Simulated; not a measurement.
# BeS+ (doublet): correlated methods under varied settings at distance S1–Be2 = 2.069 Å

What do other methods and options give for BeS+ (doublet) at this geometry, and how long do they take?

Program: an electronic-structure code, Gaussian basis. Level of theory: the settings change from run to run. These are calculated values, not measurements.

39 further runs of the same task are left out: 22 for a known fault of the program, 12 that didn't finish, 5 set aside as unsound or not needed.

## 1. What is computed

The geometry derives from a PBE0/def2-TZVP stationary point (not a proven minimum). One bond is set to the value named and the two fragments are kept rigid.

2 atoms, charge 1, spin multiplicity 2.

Atoms are counted from 1 here; the program's logs count them from 0.

Bond lengths: S1–Be2 2.069 Å.

Coordinates:

```tsv
atom	x (Å)	y (Å)	z (Å)
S1	0.00000	0.00000	0.00000
Be2	0.00000	0.00000	2.06900
```

## 2. CASCI(1,4)/cc-pVDZ

File in.yaml:

```yaml
crystal:
  periodic: [false, false, false]
  atoms:
    - {symbol: S, position_ang: [0.000000, 0.000000, 0.000000]}
    - {symbol: Be, position_ang: [0.000000, 0.000000, 2.069000]}
basis:
  gaussian: {orbitals: cc-pVDZ}
total_charge: 1
magnetization: {spin_polarized: false, initial_magnetization: 1}
correlation: {active_space: {window: {electrons: 1, orbitals: 4}, fixed_orbitals: true}}
output: {forces: true}
```

On the command line:

```bash
> dft run in.yaml --threads 1 --pin off --events-out ev --progress --plain --max-ram 2393MiB
```

What it wrote:

```text
Functional definition: HF
  name "HF"
  cite "Fock, Z. Phys. 61, 126 (1930) doi:10.1007/BF01340294"
  parent pbe
  exchange = exact_x
  correlation = 0
322 factors; integrals over basis functions are off by at most 7.2e-4 eV
mean field evaluation 1: about -11204.5939 eV, gradient 2.0e1 eV
mean field evaluation 2: about -11204.6273 eV, gradient 2.0e1 eV
mean field evaluation 4: about -11206.3482 eV, gradient 1.7e0 eV
mean field evaluation 8: about -11206.3808 eV, gradient 1.1e-1 eV
mean field evaluation 16: about -11206.2764 eV, gradient 3.4e0 eV
mean field -11206.38097020 eV, -411.8269046970 hartree, gradient 3.1e-6 eV, S^2 0.750000; 2 other end points of the search recorded, 0 dependent functions left out
reference -11206.38097020 eV, -411.8269046970 hartree; 10, 9 occupied and 22, 23 virtual orbitals, 322 factors
state -11206.38097020 eV, -411.8269046970 hartree
the calculation of the forces begins
mean field evaluation 32: about -11206.3255 eV, gradient 4.9e-1 eV
Total energy: -11206.38097020 eV, -411.8269046970 hartree
Atom 0 at     0.000000     0.000000     0.000000 Å, force    -0.000000    -0.000000     2.777997 eV/Å
Atom 1 at     0.000000     0.000000     2.069000 Å, force     0.000000     0.000000    -2.777997 eV/Å
Dipole moment:     0.000000    -0.000000     1.965482 e Å
```

It took 0.27 s on 1 thread of Arm Neoverse V2, shared host.

From the report: 2 determinants; active occupations 1.00, 0.00, 0.00, 0.00. With so small a space the active step adds no correlation: the energy is the mean field's.

## 3. BCCD(T) on UHF/cc-pVDZ

File in.yaml:

```yaml
crystal:
  periodic: [false, false, false]
  atoms:
    - {symbol: S, position_ang: [0.000000, 0.000000, 0.000000]}
    - {symbol: Be, position_ang: [0.000000, 0.000000, 2.069000]}
basis:
  gaussian: {orbitals: cc-pVDZ}
total_charge: 1
magnetization: {spin_polarized: true, initial_magnetization: 1}
correlation: {method: bccd_t, electrons: outside_noble_gas, diis_vectors: 1}
scf: {lower_state_search: off}
output: {forces: true}
```

Same command.

What it wrote (excerpt; [...] marks lines left out):

```text
Functional definition: HF
  name "HF"
  cite "Fock, Z. Phys. 61, 126 (1930) doi:10.1007/BF01340294"
  parent pbe
[...]
322 factors; integrals over basis functions are off by at most 7.2e-4 eV
[...]
mean field -11206.49169782 eV, -411.8309738620 hartree, gradient 3.8e-6 eV, S^2 0.766729; 0 other end points of the search recorded, 0 dependent functions left out
6 core orbitals not correlated: weight in the atoms' cores, before any rotation towards them, 1.000 or more for the frozen orbitals, at most 0.000 for the correlated occupied ones
reference -11206.49169782 eV, -411.8309738620 hartree; 4, 3 occupied and 22, 23 virtual orbitals, 322 factors
second order -3.36176714 eV of doubles, -0.00000000 eV of singles
cycle   1  -3.74537495 eV  change   -3.8e-1 eV  update   7.0e-2
[...]
cycle  32  -3.90756521 eV  change   -3.0e-7 eV  update   4.6e-7
perturbative correction -0.16095170 eV, -0.0059148658 hartree
[...]
Total energy: -11210.56021473 eV, -411.9804891007 hartree
Atom 0 at     0.000000     0.000000     0.000000 Å, force     0.000000    -0.000000     2.370023 eV/Å
Atom 1 at     0.000000     0.000000     2.069000 Å, force    -0.000000     0.000000    -2.370023 eV/Å
Dipole moment:     0.000000    -0.000000     1.716434 e Å
Checks for a lower state left out: starts, cluster_reference, orbital_swaps, neighbouring_geometries, increment
```

Run time: 1.3 s. Hardware: 1 thread of Arm Neoverse V2, shared host.

From the report: ⟨S²⟩ of the determinant 0.767 (pure doublet: 0.75); correlation -4.0685 eV; largest double amplitude 0.06.

## 4. NEVPT2(3,7)/cc-pVDZ

File in.yaml:

```yaml
crystal:
  periodic: [false, false, false]
  atoms:
    - {symbol: S, position_ang: [0.000000, 0.000000, 0.000000]}
    - {symbol: Be, position_ang: [0.000000, 0.000000, 2.069000]}
basis:
  gaussian: {orbitals: cc-pVDZ}
total_charge: 1
magnetization: {spin_polarized: false, initial_magnetization: 1}
correlation: {method: sc_nevpt2, electrons: valence, active_space: {window: {electrons: 3, orbitals: 7}}}
output: {forces: true}
```

The command is unchanged.

What it wrote (excerpt; [...] marks lines left out):

```text
Functional definition: HF
  name "HF"
  cite "Fock, Z. Phys. 61, 126 (1930) doi:10.1007/BF01340294"
  parent pbe
[...]
322 factors; integrals over basis functions are off by at most 7.2e-4 eV
[...]
mean field -11206.38097020 eV, -411.8269046970 hartree, gradient 3.1e-6 eV, S^2 0.750000; 2 other end points of the search recorded, 0 dependent functions left out
reference -11206.38097020 eV, -411.8269046970 hartree; 10, 9 occupied and 22, 23 virtual orbitals, 322 factors
state -11207.32027642 eV, -411.8614235640 hartree
state -11207.32027642 eV, -411.8614235640 hartree; corrected -11209.89517566 eV, -411.9560493655 hartree
[...]
Total energy: -11209.89517566 eV, -411.9560493655 hartree
Atom 0 at     0.000000     0.000000     0.000000 Å, force    -0.000000    -0.000000     2.538684 eV/Å
Atom 1 at     0.000000     0.000000     2.069000 Å, force     0.000000     0.000000    -2.538684 eV/Å
Dipole moment:     0.037019     0.014602     1.752414 e Å
```

It took 2.5 s on 1 thread of Arm Neoverse V2, shared host.

From the report: 147 determinants; active occupations 1.96, 1.00, 0.02, 0.01, 0.01, 0.01, 0.00.

## 5. CISDT/STO-3G

File in.yaml:

```yaml
crystal:
  periodic: [false, false, false]
  atoms:
    - {symbol: S, position_ang: [0.000000, 0.000000, 0.000000]}
    - {symbol: Be, position_ang: [0.000000, 0.000000, 2.069000]}
basis:
  gaussian: {orbitals: STO-3G}
total_charge: 1
magnetization: {spin_polarized: false, initial_magnetization: 1}
correlation: {active_space: {ras: {orbitals: [3, 1, 4], electrons: 7, max_holes: 3, max_particles: 3}, fixed_orbitals: true}}
```

The command is unchanged.

What it wrote (excerpt; [...] marks lines left out):

```text
Functional definition: HF
  name "HF"
  cite "Fock, Z. Phys. 61, 126 (1930) doi:10.1007/BF01340294"
  parent pbe
[...]
151 factors; integrals over basis functions are off by at most 3.9e-4 eV
[...]
a density is far from that of the atoms, so the factors are made again for it
159 factors; integrals over basis functions are off by at most 1.9e-5 eV
[...]
mean field -11084.05612430 eV, -407.3315495249 hartree, gradient 7.0e-6 eV, S^2 0.750000; 7 other end points of the search recorded, 0 dependent functions left out
reference -11084.05612430 eV, -407.3315495249 hartree; 10, 9 occupied and 4, 5 virtual orbitals, 159 factors
state -11085.79004272 eV, -407.3952698516 hartree
Total energy: -11085.79004272 eV, -407.3952698516 hartree
```

It took 0.21 s on 1 thread of Arm Neoverse V2, shared host.

From the report: 413 determinants.

## 6. NEVPT4(SD)(7,6)/cc-pVDZ

File in.yaml:

```yaml
crystal:
  periodic: [false, false, false]
  atoms:
    - {symbol: S, position_ang: [0.000000, 0.000000, 0.000000]}
    - {symbol: Be, position_ang: [0.000000, 0.000000, 2.069000]}
basis:
  gaussian: {orbitals: cc-pVDZ}
total_charge: 1
magnetization: {spin_polarized: false, initial_magnetization: 1}
correlation: {method: fic_nevpt4_sd, electrons: outside_noble_gas, active_space: {window: {electrons: 7, orbitals: 6}, states: [{multiplicity: 2, weights: [1, 0.5, 0.5, 0.5]}], root: 2}}
accuracy: high
```

The command is unchanged.

What it wrote (excerpt; [...] marks lines left out):

```text
Functional definition: HF
  name "HF"
  cite "Fock, Z. Phys. 61, 126 (1930) doi:10.1007/BF01340294"
  parent pbe
[...]
610 factors; integrals over basis functions are off by at most 3.0e-9 eV
[...]
mean field -11206.38098362 eV, -411.8269051903 hartree, gradient 3.1e-8 eV, S^2 0.750000; 2 other end points of the search recorded, 0 dependent functions left out
reference -11206.38098362 eV, -411.8269051903 hartree; 10, 9 occupied and 22, 23 virtual orbitals, 610 factors
state -11206.86371788 eV, -411.8446453471 hartree
state -11206.75214372 eV, -411.8405450721 hartree
state -11206.19299844 eV, -411.8199968621 hartree
state -11204.86003113 eV, -411.7710112172 hartree
state -11206.86371788 eV, -411.8446453471 hartree; corrected -11210.39649194 eV, -411.9744723992 hartree
state -11206.75214372 eV, -411.8405450721 hartree; corrected -11210.40392210 eV, -411.9747454526 hartree
state -11206.19299844 eV, -411.8199968621 hartree; corrected -11209.31725128 eV, -411.9348110363 hartree
state -11204.86003113 eV, -411.7710112172 hartree; corrected -11208.08277409 eV, -411.8894448363 hartree
Total energy: -11209.31725128 eV, -411.9348110363 hartree
```

Wall time 4.2 s (1 thread of Arm Neoverse V2, shared host).

From the report: 300 determinants; active occupations (of the averaged states) 1.99, 1.92, 1.40, 1.20, 0.47, 0.02.

## 7. All runs side by side

Where basis and cores are those of an earlier FCI/cc-pVDZ run (-11210.6020 eV), and the state is the same kind, the miss against it is given.

```tsv
level	correlated	functions	energy (eV)	from FCI (meV)	time
CASCI(1,4)/cc-pVDZ		32	-11206.3810	4221.1	0.27 s
BCCD(T) on UHF/cc-pVDZ	outside noble gas	32	-11210.5602	41.8	1.3 s
NEVPT2(3,7)/cc-pVDZ	valence	32	-11209.8952		2.5 s
CISDT/STO-3G	valence	14	-11085.7900		0.21 s
NEVPT4(SD)(7,6)/cc-pVDZ (excited root 2 of an average)	outside noble gas	32	-11209.3173		4.2 s
```

## 8. Outcome

| quantity | value |
| --- | --- |
| runs | 5 |
| quickest | CISDT/STO-3G, 0.21 s |
| slowest | NEVPT4(SD)(7,6)/cc-pVDZ (excited root 2 of an average), 4.2 s |

What this shows: Total energies in different bases, with other cores or another treatment of relativity can't be set against each other. NEVPT4(SD)(7,6)/cc-pVDZ (excited root 2 of an average) took 20 times as long as CISDT/STO-3G; the jobs differ in more than the method. Hartree-Fock, CASSCF and CASCI lack dynamic correlation by design.
